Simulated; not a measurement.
# TlCl: response to strain

TlCl is deformed so: z strained by +2 % at fixed volume. What stress and forces result, by LAPW, PAW and all-electron datasets made for the crystal?

The COD entry's cell or inner coordinates are ideal or old and differ from later refinements, so a difference from it is no clean test against experiment.

Computed with an electronic-structure code (DFT PBE, scalar-relativistic, unless a step's input says otherwise).

## 1. The system as given

Symmetry: Pm-3m, No. 221, cubic system. The conventional cell has a = 3.834 Å, b = 3.834 Å, c = 3.834 Å, α = 90.00°, β = 90.00°, γ = 90.00°. Tl (site symmetry m-3m) has 8 Cl at 3.32 Å as nearest neighbours. Cl (site symmetry m-3m) has 8 Tl at 3.32 Å as nearest neighbours.

Coordinates:

```
Tl Cl
1.0
     3.83400    0.00000    0.00000
     0.00000    3.83400    0.00000
     0.00000    0.00000    3.83400
Tl Cl
1 1
Direct
  0.00000 0.00000 0.00000
  0.50000 0.50000 0.50000
```

Atoms are numbered in the order of the input: Tl1, Cl2.

## 2. The deformed structure

Space group Pm-3m before, P4/mmm after.

## 3. Full-potential LAPW

input.yaml

```yaml
crystal:
  lattice:
    - [3.7962256799, 0.0, 0.0]
    - [0.0, 3.7962256799, 0.0]
    - [0.0, 0.0, 3.91068]
  atoms:
    - { symbol: Tl, position: [0.0, 0.0, 0.0] }
    - { symbol: Cl, position: [0.5, 0.5, 0.5] }
kpoints:
  mp_grid: { grid: [8, 8, 8] }
scf:
  occupations: { method: fermi_dirac, width: 0.02 }
hamiltonian:
  xc: pbe
  pseudopotentials: { kind: all_electron, lapw: { basis_error: 0.001 } }
output:
  forces: true
  stress: true
  eigenvalues: true
```

Output:

```text
LAPW: plane waves up to 6.180 Å⁻¹, error target 1.0e-3 eV per atom; small_component_spin mean_spin; Cl in spheres of 1.520 Å, 15 of its electrons in bands, Dirac shells []; Tl in spheres of 1.801 Å, 35 of its electrons in bands, Dirac shells []
Engine: dft
Pseudopotentials: kind: all_electron
Pseudopotential: Tl, LAPW, valence charge 35, Koelling and Harmon's equation, gaussian nucleus
Pseudopotential: Cl, LAPW, valence charge 15, Koelling and Harmon's equation, gaussian nucleus
Functional definition: PBE
  parameter kappa = 0.804
  parameter beta = 0.06672455060314922
  exchange = pbe_x(kappa = kappa, mu = beta*pi^2/3)
  correlation = pbe_c(beta = beta)
Crystal: 2 atoms, lattice volume = 56.358 Å³
Basis set: ecut = 145.51452051290437 eV, 235 PW (Γ), exchange–correlation at level 2
Bands: 30, of which v1, the nominal top of the filled ones, is band 25 counted from 1 (24 counted from 0)
Symmetry: 16 space group operations
Space group: P4/mmm (ITA 123), of the structure as read, at distance tolerance 3.8e-5 Å
k-points: 75 of 512
Non-local potential: Tl, projectors of the file, none
Non-local potential: Cl, projectors of the file, none
Initial density: superposition of atomic densities (chi_scale 0.1, normalization cell, long waves kept (reshape's long-wave potential 0.01 eV rms))
Initial wavefunctions: plane waves of lowest kinetic energy (no species holds an atomic orbital)
Functional: x = pbe(κ = 0.804, μ = 0.2195149727645171), c = pbe(β = 0.06672455060314922)
iter 1 solved again at ethr=1.30e-3 eV; its pass at ethr=1.00e-1 eV (dr2=6.49e-1 eV) is discarded
SCF iter   1: F=—  HF=-563336.612400 eV  |F-HF|=—  |Δ(HF+E_count)|=         —  Δρ=2.09e-2  dr2=6.48e-1  ethr=1.30e-3  ⟨swp⟩=2.1  Hψ=13618  notcnv=0
preconditioner: auto → Resta (q_TF=auto, 2.674 Å⁻¹)  ε∞=3.4  [insulator: Δε(μ)=2.596 eV  Ē_g=14.344 eV  σ=0.020 eV  W_gap=1.00  n_scr=18 (ndim 8)  ℏωp=22.1 eV  f_vac=0.052  D(μ)=0.00/eV (n_scr^D=0)  ε∞_Penn≈3.4]
SCF iter   2: F=—  HF=-563336.214577 eV  |F-HF|=—  |Δ(HF+E_count)|=   3.98e-1  Δρ=8.29e-3  dr2=1.16e-1  ethr=1.30e-3  ⟨swp⟩=2.9  Hψ=6900  notcnv=0
SCF iter   3: F=—  HF=-563336.205768 eV  |F-HF|=—  |Δ(HF+E_count)|=   8.81e-3  Δρ=6.02e-3  dr2=6.26e-2  ethr=2.32e-4  ⟨swp⟩=2.0  Hψ=7342  notcnv=0
iter 4 solved again at ethr=1.32e-6 eV; its pass at ethr=1.25e-4 eV (dr2=6.58e-4 eV) is discarded
SCF iter   4: F=—  HF=-563336.203489 eV  |F-HF|=—  |Δ(HF+E_count)|=   2.28e-3  Δρ=8.88e-4  dr2=6.57e-4  ethr=1.32e-6  ⟨swp⟩=2.0  Hψ=11430  notcnv=0
SCF iter   5: F=—  HF=-563336.203133 eV  |F-HF|=—  |Δ(HF+E_count)|=   3.56e-4  Δρ=3.89e-4  dr2=9.84e-5  ethr=1.31e-6  ⟨swp⟩=2.6  Hψ=7207  notcnv=0
SCF iter   6: F=—  HF=-563336.202610 eV  |F-HF|=—  |Δ(HF+E_count)|=   5.23e-4  Δρ=1.40e-4  dr2=2.08e-5  ethr=1.97e-7  ⟨swp⟩=2.9  Hψ=7242  notcnv=0
SCF iter   7: F=—  HF=-563336.202607 eV  |F-HF|=—  |Δ(HF+E_count)|=   2.69e-6  Δρ=5.28e-5  dr2=1.97e-6  ethr=4.17e-8  ⟨swp⟩=3.0  Hψ=7179  notcnv=0
SCF iter   8: F=—  HF=-563336.202609 eV  |F-HF|=—  |Δ(HF+E_count)|=   2.17e-6  Δρ=7.97e-6  dr2=6.78e-8  ethr=3.93e-9  ⟨swp⟩=3.0  Hψ=7242  notcnv=0
SCF iter   9: F=-563336.202609 eV  HF=-563336.202609 eV  |F-HF|=3.84e-9  |Δ(HF+E_count)|=   1.70e-8  Δρ=5.10e-6  dr2=1.83e-8  ethr=1.36e-10  ⟨swp⟩=3.0  Hψ=7214  notcnv=0
SCF 1 converged in 9 iterations: F = -563336.202609 eV  dr2 = 1.83e-8
SCF converged after 9 iterations
Free energy (F): -563336.202609 eV
Harris-Foulkes:  -563336.202609 eV  (|F-HF|=3.84e-9)
Internal energy: -563336.202609 eV  (E = F + TS)
E sigma→0 (E₀):  -563336.202609 eV
Fermi energy:    9.125137 eV
--- Per-component energies (eV) ---
  E_band       = -3516.101681
  E_kinetic    = 645171.037978
  E_xc         = -11124.084093
  E_electrostatic = -1197383.156494  (all electrons and nuclei)
  E_smearing   = -0.000000  (= −TS)
  E_closure    = 0.000000  (closes the sum)
  E_atoms      = -563330.228407  (free atoms, spherical and without spin; not in F)
  Σ components = -563336.202609   (vs F -563336.202609, Δ=0.00e0)
  Basis errors (estimates in eV, not in F): energy 3.0e-4 per atom: plane waves 2.7e-4 (1.4e-4 summed), levels above the bands 7.9e-221, relativity 3.3e-8, radial functions 3.2e-5, core shells 9.7e-10; eigenvalues (radial functions only) 1.5e-4; not estimated: angular momenta, meshes, grids; target (lapw.basis_error) 1.0e-3; muffin-tin radii Cl 1.520 Å, Tl 1.801 Å
--- Forces (eV/Å), atoms counted from 1 ---
  atom   1  Tl     0.00000000     0.00000000     0.00000000
  atom   2  Cl    -0.00000000    -0.00000000     0.00000000
  max |Σ_I F_I| component: 1.18e-30 eV/Å
--- Stress (GPa, compression-positive) ---
        1.548930       0.000000       0.000000
        0.000000       1.548930       0.000000
        0.000000       0.000000       0.751042
  P = ⅓ Tr σ = 1.2830 GPa (12.830 kbar)
--- Band table (eV; the first three rows and the last of 75) ---
  k-point 0: bands = ["-236.4980", "-175.4155", "-175.4099", "-175.4099", "-116.9122", "-100.2218", "-100.2218", "-100.2211", "-100.2199", "-100.2199", "-100.2199", "-100.2180", "-62.1578", "-62.1578", "-62.1506", "-5.6721", "-1.8609", "-1.8241", "-1.5961", "-1.5959", "-1.5959", "3.5517", "6.4499", "6.6506", "6.6506", "15.7143", "15.7913", "16.0279", "16.0407", "16.0407"]
  k-point 1: bands = ["-236.4980", "-175.4155", "-175.4099", "-175.4099", "-116.9122", "-100.2218", "-100.2218", "-100.2211", "-100.2199", "-100.2199", "-100.2199", "-100.2180", "-62.1578", "-62.1578", "-62.1507", "-5.6402", "-1.8591", "-1.8029", "-1.6061", "-1.6061", "-1.5952", "3.3822", "6.6261", "6.7051", "6.7051", "14.2421", "15.8361", "15.8361", "16.1149", "16.9245"]
  k-point 2: bands = ["-236.4980", "-175.4155", "-175.4099", "-175.4099", "-116.9122", "-100.2218", "-100.2218", "-100.2211", "-100.2199", "-100.2199", "-100.2199", "-100.2180", "-62.1578", "-62.1578", "-62.1509", "-5.5608", "-1.8547", "-1.7530", "-1.6303", "-1.6303", "-1.5931", "3.0150", "6.8413", "6.8413", "7.0888", "12.5324", "15.3624", "15.3624", "16.3606", "18.3142"]
  k-point 74: bands = ["-236.4980", "-175.4155", "-175.4099", "-175.4099", "-116.9122", "-100.2218", "-100.2218", "-100.2211", "-100.2199", "-100.2199", "-100.2199", "-100.2180", "-62.1586", "-62.1586", "-62.1510", "-5.1182", "-1.7936", "-1.7709", "-1.7709", "-1.5297", "-1.5205", "5.9675", "6.0712", "6.0712", "6.1339", "10.5762", "10.5762", "10.7926", "20.6285", "21.1024"]
```

Wall time 15 s (1 thread, shared host).

This run gives: pressure 1.28 GPa; gap on the k mesh 1.97 eV.

## 4. Frozen-core PAW

input.yaml: that of step 3 with these lines changed.

```diff
@@ -14,3 +14,3 @@
   xc: pbe
-  pseudopotentials: { kind: all_electron, lapw: { basis_error: 0.001 } }
+  pseudopotentials: { kind: paw }
 output:
@@ -19 +19,2 @@
   eigenvalues: true
+  efg: { contact_densities: true }
```

Output (excerpt; [...] marks lines left out):

```text
Tl: output.efg is read without spin–orbit coupling, which moves field gradients at and beside such atoms by some per cent and up to a factor of two; PAW files take it under magnetization.noncollinear and magnetization.spin_orbit
[...]
Pseudopotentials: kind: paw
Pseudopotential: Tl, paw, valence charge 13, recommended cutoff 420 eV (normal)
Pseudopotential: Cl, paw, valence charge 7, recommended cutoff 420 eV (normal)
[... 1 set-up line as earlier in the session ...]
[...]
Crystal: 2 atoms, lattice volume = 56.358 Å³
Basis set: ecut = 420 eV, 1093 PW (Γ), exchange–correlation on 54×54×54 points (8 copies of the dense FFT grid, shifted against one another)
Bands: 14, of which v1, the nominal top of the filled ones, is band 10 counted from 1 (9 counted from 0)
[... 2 set-up lines as earlier in the session ...]
k-points: 75 of 512
[...]
--- Forces (eV/Å), atoms counted from 1 ---
  atom   1  Tl    -0.00000000    -0.00000000     0.00000000
  atom   2  Cl     0.00000000    -0.00000000     0.00000000
[...]
--- Stress (GPa, compression-positive) ---
        1.547279       0.000000       0.000000
        0.000000       1.547279       0.000000
        0.000000       0.000000       0.748328
  P = ⅓ Tr σ = 1.2810 GPa (12.810 kbar)
--- PAW observables at the nuclei: V_zz in 10²¹ V/m², potentials from the cell's mean, atoms counted from 1 ---
  atom   1  Tl V_zz =    -0.689123   η = 0.0000   by run symmetry: allowed
            electrostatic potential = -17130.005652 V   contact ρ = 15284060.199616 e/Å³
  atom   2  Cl V_zz =    +0.721593   η = 0.0000   by run symmetry: allowed
            electrostatic potential = -1778.172376 V   contact ρ = 24096.518108 e/Å³
--- Band table (eV; the first three rows and the last of 75) ---
  k-point 0: bands = ["-8.5700", "-4.7547", "-4.7170", "-4.4897", "-4.4889", "-4.4889", "0.6534", "3.5518", "3.7526", "3.7526", "12.8163", "12.8941", "13.1305", "13.1424"]
[...]
```

Run time: 4.4 s. Hardware: 1 thread, shared host.

In short: pressure 1.28 GPa; gap on the k mesh 1.97 eV; Vzz Tl1 -0.69 (η = 0.00), Cl2 0.72 (η = 0.00) (10²¹ V/m²).

## 5. Datasets made for this crystal

input.yaml: that of step 4 with these lines changed.

```diff
@@ -14,3 +14,3 @@
   xc: pbe
-  pseudopotentials: { kind: paw }
+  pseudopotentials: { kind: all_electron, datasets: crystal }
 output:
```

Output (excerpt; [...] marks lines left out):

```text
[...]
Tl: output.efg is read without spin–orbit coupling, which moves field gradients at and beside such atoms by some per cent and up to a factor of two; PAW files take it under magnetization.noncollinear and magnetization.spin_orbit
[...]
[... 1 set-up line as earlier in the session ...]
Pseudopotential: Tl, paw, valence charge 13, recommended cutoff 240 eV (normal), Koelling and Harmon's equation, gaussian nucleus
Pseudopotential: Cl, paw, valence charge 7, recommended cutoff 240 eV (normal), Koelling and Harmon's equation, gaussian nucleus
[... 1 set-up line as earlier in the session ...]
[...]
Crystal: 2 atoms, lattice volume = 56.358 Å³
Basis set: ecut = 240 eV, 461 PW (Γ), exchange–correlation on 40×40×40 points (8 copies of the dense FFT grid, shifted against one another)
Bands: 14, of which v1, the nominal top of the filled ones, is band 10 counted from 1 (9 counted from 0)
[... 1 set-up line as earlier in the session ...]
[...]
--- Forces (eV/Å), atoms counted from 1 ---
  atom   1  Tl    -0.00000000     0.00000000     0.00000000
  atom   2  Cl     0.00000000     0.00000000     0.00000000
[...]
--- Stress (GPa, compression-positive) ---
        1.548925       0.000000       0.000000
        0.000000       1.548925       0.000000
        0.000000       0.000000       0.751298
  P = ⅓ Tr σ = 1.2830 GPa (12.830 kbar)
--- PAW observables at the nuclei: V_zz in 10²¹ V/m², potentials from the cell's mean, atoms counted from 1 ---
  atom   1  Tl V_zz =    -0.724042   η = 0.0000   by run symmetry: allowed
            electrostatic potential = -17129.931472 V   contact ρ = 15274123.594954 e/Å³
  atom   2  Cl V_zz =    +0.716980   η = 0.0000   by run symmetry: allowed
            electrostatic potential = -1778.106755 V   contact ρ = 24121.366913 e/Å³
--- Band table (eV; the first three rows and the last of 75) ---
  k-point 0: bands = ["-5.6720", "-1.8609", "-1.8244", "-1.5963", "-1.5963", "-1.5963", "3.5517", "6.4500", "6.6507", "6.6507", "15.7142", "15.7911"]
[...]
```

Run time: 5.8 s. Hardware: 1 thread, shared host.

Result: pressure 1.28 GPa; gap on the k mesh 1.97 eV; Vzz Tl1 -0.72 (η = 0.00), Cl2 0.72 (η = 0.00) (10²¹ V/m²).

## 6. Stress and forces compared

Stress (GPa, compression positive):

```csv
method,xx,yy,zz,yz,xz,xy
LAPW,1.55,1.55,0.75,0.00,0.00,0.00
PAW,1.55,1.55,0.75,0.00,0.00,0.00
crystal datasets,1.55,1.55,0.75,0.00,0.00,0.00
```

| method | pressure (GPa) | gap on the k mesh (eV) | Vzz Tl1 (10²¹ V/m²) | Vzz Cl2 (10²¹ V/m²) | SCF cycles, all passes | time |
| --- | --- | --- | --- | --- | --- | --- |
| LAPW | 1.28 | 1.97 | – | – | 9 | 15 s |
| PAW | 1.28 | 1.97 | -0.69 | 0.72 | 9 | 4.4 s |
| crystal datasets | 1.28 | 1.97 | -0.72 | 0.72 | 7 | 5.8 s |

## 7. Summary of results

| quantity | value |
| --- | --- |
| pressure | LAPW 1.28, PAW 1.28, crystal datasets 1.28 GPa |
| largest shear or deviatoric stress (LAPW) | 0.53 GPa |

**Reading.** The largest part of the stress beyond the pressure is 0.53 GPa in size, in the zz component; the atoms are carried along and not relaxed. No run of the undeformed cell stands beside it, so the pressure holds what the given cell had before the change. PAW: stress within 0.01 GPa of LAPW. Crystal datasets: stress within 0.01 GPa of LAPW. Spin-orbit coupling is left out, though the cell holds Tl; in elements this heavy it can shift bands and gaps by tenths of an eV.

These are semilocal Kohn-Sham gaps, which aren't the measured quantity. Such gaps usually fall short of the measured ones; spin-orbit coupling, left out here, narrows gaps with Tl, so the two errors partly cancel.
